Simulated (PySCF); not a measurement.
# TlF: from the state search to spectroscopic constants

Aim: find the lowest electronic state of TlF, scan its bond at several levels of theory, and get bond length, wavenumber and dissociation energy from each curve.

Computed with PySCF 2.14.0. Level: Tl aug-cc-pVDZ-PP with ECP60, F aug-cc-pVDZ, scalar-relativistic core potentials.

## Step 1: Input

The job is set up so:

| Item | Value |
| --- | --- |
| atoms | Tl, F |
| charge | 0 |
| basis | Tl aug-cc-pVDZ-PP with ECP60, F aug-cc-pVDZ |
| Hamiltonian | scalar-relativistic core potentials |
| basis functions | 55 |
| electrons treated | 30 |
| masses in u | 204.9744, 18.9984 |
| levels | PBE0, PBE, r²SCAN, M06-L, PW91, B97-3, CAM-B3LYP, HF, MP2, SCS-MP2, CCSD, CCSD(T) |
| grid | 80 radial by 434 angular points |
| occupations | held fixed by the projection of orbital angular momentum |
| dissociation limit | Tl + F, each in its ground configuration |
| starting distance in angstrom | 2.045 |
| values of 2S to try | 0, 2 |

Launch:

```bash
$ OMP_NUM_THREADS=1 python dia.py task.json out
```

Further steps of the session: PBE0 along the bond; Other states along the same grid; PBE; r²SCAN; M06-L (meta-GGA); PW91; B97-3; CAM-B3LYP (range-separated hybrid); RHF (mean field); Correlated methods on the Hartree–Fock reference.

What does the calculation give? Wanted: for each run, Re; ωe; De; μ.

As calculated:

Lowest PBE0 solution found, without spin–orbit coupling: ¹Σ⁺ (singlet), closed shell. State 2 has its PBE0 minimum 4.51 eV higher. The other levels ran on the lowest alone.

```tsv
level	Re (Å)	ωe (cm⁻¹)	De (eV)	μ (D)
RHF	2.109	473	3.22	-4.59
RHF-MP2	2.116	470	5.43	n/a
RHF-SCS-MP2	2.122	465	5.24	n/a
RHF-CCSD	2.115	470	4.96	n/a
RHF-CCSD(T)	2.119	467	5.09	n/a
PBE	2.149	442	5.46	-4.36
PW91	2.147	444	5.52	-4.37
r²SCAN	2.123	466	5.22	-4.25
M06-L	2.137	457	5.38	-4.39
PBE0	2.122	463	5.05	-4.44
B97-3	2.140	448	5.13	-4.63
CAM-B3LYP	2.120	467	5.19	-4.50
measured	2.084438	477.3	n/a	n/a
```

De is counted to Tl + F in their ground configurations. A positive dipole means Tl(−)F(+).

Measured values: Huber and Herzberg, Constants of Diatomic Molecules, 1979.

Differences from the measured constants:

```tsv
level	Re (mÅ)	ωe (%)
RHF	+25	-0.9
RHF-MP2	+32	-1.6
RHF-SCS-MP2	+38	-2.6
RHF-CCSD	+31	-1.6
RHF-CCSD(T)	+34	-2.1
PBE	+65	-7.4
PW91	+63	-7.0
r²SCAN	+38	-2.4
M06-L	+52	-4.3
PBE0	+38	-3.0
B97-3	+55	-6.1
CAM-B3LYP	+36	-2.2
```

Judged by the measured constants: best bond length RHF (+25 mÅ), worst PBE (+65 mÅ); best wavenumber RHF (-0.9 %), worst PBE (-7.4 %). In a basis this small the correlated methods are far from their limit, so the ranking is that of method and basis together. Of the levels with a De here, RHF gives the least (3.22 eV) and PW91 the most (5.52 eV).

Correlated steps freeze 5 core orbitals. Spin–orbit coupling is left out, which matters for elements this heavy, above all for dissociation energies.

**Sources of the measured values.**

From Huber and Herzberg, Constants of Diatomic Molecules, 1979, for the gas: bond length Re 2.08444 Å; harmonic wavenumber ωe 477.3 cm⁻¹.
